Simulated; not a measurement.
# GePH₄ (doublet): relaxing a cheap start

Aim: relax a generated start of GePH₄ (doublet) and see which bonds hold.

Program: an electronic-structure code, Gaussian basis. Level of theory: UKS PBE0/def2-TZVP. These are calculated values, not measurements.

## Step 1: The system as given

6 atoms, charge 0, spin multiplicity 2.

Atoms are counted from 1 here; the program's logs count them from 0.

Bond lengths: Ge1–P2 2.313 Å, Ge1–H3 1.565 Å, Ge1–H4 1.565 Å, P2–H5 1.388 Å, P2–H6 1.388 Å. Angles: P2–Ge1–H3 102.7°, P2–Ge1–H4 102.7°, H3–Ge1–H4 96.3°, Ge1–P2–H5 96.5°, Ge1–P2–H6 96.5°, H5–P2–H6 92.7°.

As a file:

```
atom    x (Å)    y (Å)    z (Å)
 Ge1  -0.6230  -0.0010  -0.3311
  P2   1.4209   0.0023   0.7524
  H3  -1.3824   1.1767   0.3651
  H4  -1.3936  -1.1543   0.3932
  H5   2.0078   0.9946  -0.0208
  H6   1.9982  -1.0140   0.0034
```

The start was built by rule and, where that kept it together, relaxed with GFN2-xTB. Sticks and bond lists go by distance. No spin-orbit coupling is included. 

## Step 2: The run

in.yaml reads:

```yaml
crystal:
  periodic: [false, false, false]
  atoms:
    - {symbol: Ge, position_ang: [-0.622959, -0.001002, -0.331107]}
    - {symbol: P, position_ang: [1.420942, 0.002252, 0.752405]}
    - {symbol: H, position_ang: [-1.382406, 1.176715, 0.365084]}
    - {symbol: H, position_ang: [-1.393578, -1.154277, 0.393160]}
    - {symbol: H, position_ang: [2.007830, 0.994601, -0.020783]}
    - {symbol: H, position_ang: [1.998203, -1.014011, 0.003410]}
basis:
  gaussian: {orbitals: def2-TZVP}
magnetization: {spin_polarized: true, initial_magnetization: 1}
hamiltonian: {xc: pbe0}
relax: {f_tol: 0.004, max_steps: 80}
```

Started as:

```
$ dft run in.yaml --threads 1 --pin off --events-out ev --progress --plain --max-ram 2176MiB
```

The log of the run:

```text
Functional definition: PBE0
  name "PBE0"
  cite "Adamo & Barone, J. Chem. Phys. 110, 6158 (1999) doi:10.1063/1.478522"
  cite "Perdew, Burke & Ernzerhof, Phys. Rev. Lett. 77, 3865 (1996) doi:10.1103/PhysRevLett.77.3865"
  parent pbe
  parameter a = 0.25
  parameter kappa = 0.804
  parameter beta = 0.06672455060314922
  exchange = (1 - a)*pbe_x(kappa = kappa, mu = beta*pi^2/3) + a*exact_x
  correlation = pbe_c(beta = beta)
859 factors; their error is unknown
mean field evaluation 1: about -65859.5027 eV, gradient 1.3e1 eV
mean field evaluation 2: about -65859.7055 eV, gradient 1.3e1 eV
mean field evaluation 4: about -65860.2454 eV, gradient 4.3e-1 eV
mean field evaluation 8: about -65860.5264 eV, gradient 8.8e-2 eV
mean field evaluation 16: about -65860.5264 eV, gradient 4.8e-5 eV
mean field -65860.52640778 eV, -2420.3297036178 hartree, gradient 4.8e-5 eV, S^2 0.755461; 0 other end points of the search recorded, 0 dependent functions left out
the calculation of the forces begins
reference -65860.52643523 eV, -2420.3297046264 hartree; 26, 25 occupied and 83, 84 virtual orbitals, 859 factors
relax step   1: F+E_penalty+E_count = -65860.52640778 eV  Δ(F+E_penalty+E_count) = +0.000e0 eV  max|allowed force component| = 9.963e-1 eV/Å  Δτ_max = 0.0000 Å  (31 SCF iters, accepted)
these checks for a lower state are left out or cut short: starts, cluster_reference, orbital_swaps, neighbouring_geometries, increment
859 factors; their error is unknown
mean field -65860.57567572 eV, -2420.3315141812 hartree, gradient 1.4e-5 eV, S^2 0.754532; 0 other end points of the search recorded, 0 dependent functions left out
the calculation of the forces begins
reference -65860.57570414 eV, -2420.3315152257 hartree; 26, 25 occupied and 83, 84 virtual orbitals, 859 factors
relax step   2: F+E_penalty+E_count = -65860.57567572 eV  Δ(F+E_penalty+E_count) = -4.927e-2 eV  max|allowed force component| = 6.001e-1 eV/Å  Δτ_max = 0.1934 Å  (33 SCF iters, accepted)
these checks for a lower state are left out or cut short: starts, cluster_reference, orbital_swaps, neighbouring_geometries, increment
859 factors; their error is unknown
mean field evaluation 32: about -65860.6557 eV, gradient 1.8e-5 eV
mean field -65860.65568708 eV, -2420.3344545445 hartree, gradient 1.8e-5 eV, S^2 0.754362; 0 other end points of the search recorded, 0 dependent functions left out
the calculation of the forces begins
reference -65860.65571520 eV, -2420.3344555778 hartree; 26, 25 occupied and 83, 84 virtual orbitals, 859 factors
relax step   3: F+E_penalty+E_count = -65860.65568708 eV  Δ(F+E_penalty+E_count) = -8.001e-2 eV  max|allowed force component| = 2.110e-1 eV/Å  Δτ_max = 0.0738 Å  (34 SCF iters, accepted)
these checks for a lower state are left out or cut short: starts, cluster_reference, orbital_swaps, neighbouring_geometries, increment
859 factors; their error is unknown
mean field -65860.66166965 eV, -2420.3346743998 hartree, gradient 1.6e-5 eV, S^2 0.754251; 0 other end points of the search recorded, 0 dependent functions left out
the calculation of the forces begins
reference -65860.66169768 eV, -2420.3346754297 hartree; 26, 25 occupied and 83, 84 virtual orbitals, 859 factors
relax step   4: F+E_penalty+E_count = -65860.66166965 eV  Δ(F+E_penalty+E_count) = -5.983e-3 eV  max|allowed force component| = 1.046e-1 eV/Å  Δτ_max = 0.0157 Å  (33 SCF iters, accepted)
these checks for a lower state are left out or cut short: starts, cluster_reference, orbital_swaps, neighbouring_geometries, increment
859 factors; their error is unknown
mean field -65860.66208366 eV, -2420.3346896142 hartree, gradient 1.7e-5 eV, S^2 0.754127; 0 other end points of the search recorded, 0 dependent functions left out
the calculation of the forces begins
reference -65860.66211163 eV, -2420.3346906423 hartree; 26, 25 occupied and 83, 84 virtual orbitals, 859 factors
relax step   5: F+E_penalty+E_count = -65860.66208366 eV  Δ(F+E_penalty+E_count) = -4.140e-4 eV  max|allowed force component| = 7.004e-2 eV/Å  Δτ_max = 0.0186 Å  (33 SCF iters, accepted)
these checks for a lower state are left out or cut short: starts, cluster_reference, orbital_swaps, neighbouring_geometries, increment
859 factors; their error is unknown
mean field -65860.66302078 eV, -2420.3347240527 hartree, gradient 1.5e-5 eV, S^2 0.754102; 0 other end points of the search recorded, 0 dependent functions left out
the calculation of the forces begins
reference -65860.66304871 eV, -2420.3347250794 hartree; 26, 25 occupied and 83, 84 virtual orbitals, 859 factors
relax step   6: F+E_penalty+E_count = -65860.66302078 eV  Δ(F+E_penalty+E_count) = -9.371e-4 eV  max|allowed force component| = 3.418e-2 eV/Å  Δτ_max = 0.0150 Å  (33 SCF iters, accepted)
these checks for a lower state are left out or cut short: starts, cluster_reference, orbital_swaps, neighbouring_geometries, increment
859 factors; their error is unknown
mean field evaluation 64: about -65860.6631 eV, gradient 2.4e-5 eV
mean field -65860.66310500 eV, -2420.3347271478 hartree, gradient 2.4e-5 eV, S^2 0.754097; 0 other end points of the search recorded, 0 dependent functions left out
the calculation of the forces begins
reference -65860.66313294 eV, -2420.3347281746 hartree; 26, 25 occupied and 83, 84 virtual orbitals, 859 factors
relax step   7: F+E_penalty+E_count = -65860.66310500 eV  Δ(F+E_penalty+E_count) = -8.422e-5 eV  max|allowed force component| = 7.053e-3 eV/Å  Δτ_max = 0.0028 Å  (26 SCF iters, accepted)
these checks for a lower state are left out or cut short: starts, cluster_reference, orbital_swaps, neighbouring_geometries, increment
859 factors; their error is unknown
mean field -65860.66310765 eV, -2420.3347272452 hartree, gradient 2.7e-5 eV, S^2 0.754100; 0 other end points of the search recorded, 0 dependent functions left out
the calculation of the forces begins
reference -65860.66313559 eV, -2420.3347282722 hartree; 26, 25 occupied and 83, 84 virtual orbitals, 859 factors
relax step   8: F+E_penalty+E_count = -65860.66310765 eV  Δ(F+E_penalty+E_count) = -2.650e-6 eV  max|allowed force component| = 3.946e-4 eV/Å  Δτ_max = 0.0004 Å  (24 SCF iters, accepted)
859 factors; their error is unknown
mean field -65860.66310765 eV, -2420.3347272452 hartree, gradient 2.7e-5 eV, S^2 0.754100; 1 other end points of the search recorded, 0 dependent functions left out
the calculation of the forces begins
reference -65860.66313559 eV, -2420.3347282722 hartree; 26, 25 occupied and 83, 84 virtual orbitals, 859 factors
Total energy: -65860.66313559 eV, -2420.3347282722 hartree
Atom 0 at    -0.634800     0.000889    -0.178828 Å, force     0.000370     0.000000     0.000167 eV/Å
Atom 1 at     1.470133     0.002347     0.779908 Å, force    -0.000395     0.000002    -0.000025 eV/Å
Atom 2 at    -1.391885     1.265199     0.297117 Å, force     0.000053    -0.000060    -0.000012 eV/Å
Atom 3 at    -1.403912    -1.244277     0.327343 Å, force     0.000054     0.000059    -0.000014 eV/Å
Atom 4 at     1.999229     1.029402    -0.044204 Å, force    -0.000041     0.000153    -0.000060 eV/Å
Atom 5 at     1.989266    -1.049282    -0.019167 Å, force    -0.000042    -0.000154    -0.000056 eV/Å
Dipole moment:     0.060427    -0.001837    -0.128505 e Å
```

It took 38 s on 1 thread of Arm Neoverse V2, shared host; peak memory 0.26 GiB.

Relaxation path:

```csv
step,energy from step 1 (eV),largest force component (eV/Å)
1,0.0000,0.9963
2,-0.0493,0.6001
3,-0.1293,0.2110
4,-0.1353,0.1046
5,-0.1357,0.0700
6,-0.1366,0.0342
7,-0.1367,0.0071
8,-0.1367,0.0004
```

Bonds that changed most:

```csv
bond,before (Å),after (Å),change (Å)
P2–H6,1.388,1.419,+0.031
P2–H5,1.388,1.419,+0.031
Ge1–H4,1.565,1.549,-0.016
Ge1–H3,1.565,1.549,-0.016
Ge1–P2,2.313,2.313,-0.000
```

Mulliken charges at the end point, from the report:

| atom | value (e) |
| --- | --- |
| Ge1 | 0.02 |
| P2 | -0.26 |
| H3 | 0.02 |
| H4 | 0.02 |
| H5 | 0.10 |
| H6 | 0.10 |

At the end: Bond lengths: Ge1–P2 2.313 Å, Ge1–H3 1.549 Å, Ge1–H4 1.549 Å, P2–H5 1.419 Å, P2–H6 1.419 Å. Angles: P2–Ge1–H3 108.5°, P2–Ge1–H4 108.5°, H3–Ge1–H4 108.3°, Ge1–P2–H5 95.7°, Ge1–P2–H6 95.7°, H5–P2–H6 94.2°.

## Step 3: Results

```
                  quantity           value
                     steps               8
             energy gained        0.137 eV
shift from the start (rms)         0.096 Å
              total energy  -65860.6631 eV
             dipole moment          0.68 D
                      ⟨S²⟩           0.754
```

**Reading.** The bonds of the start are those of the end. P2–H6 went from 1.388 to 1.419 Å. No vibrations were run, so this is a stationary point, not a proven minimum, and this spin need not be the ground state's.
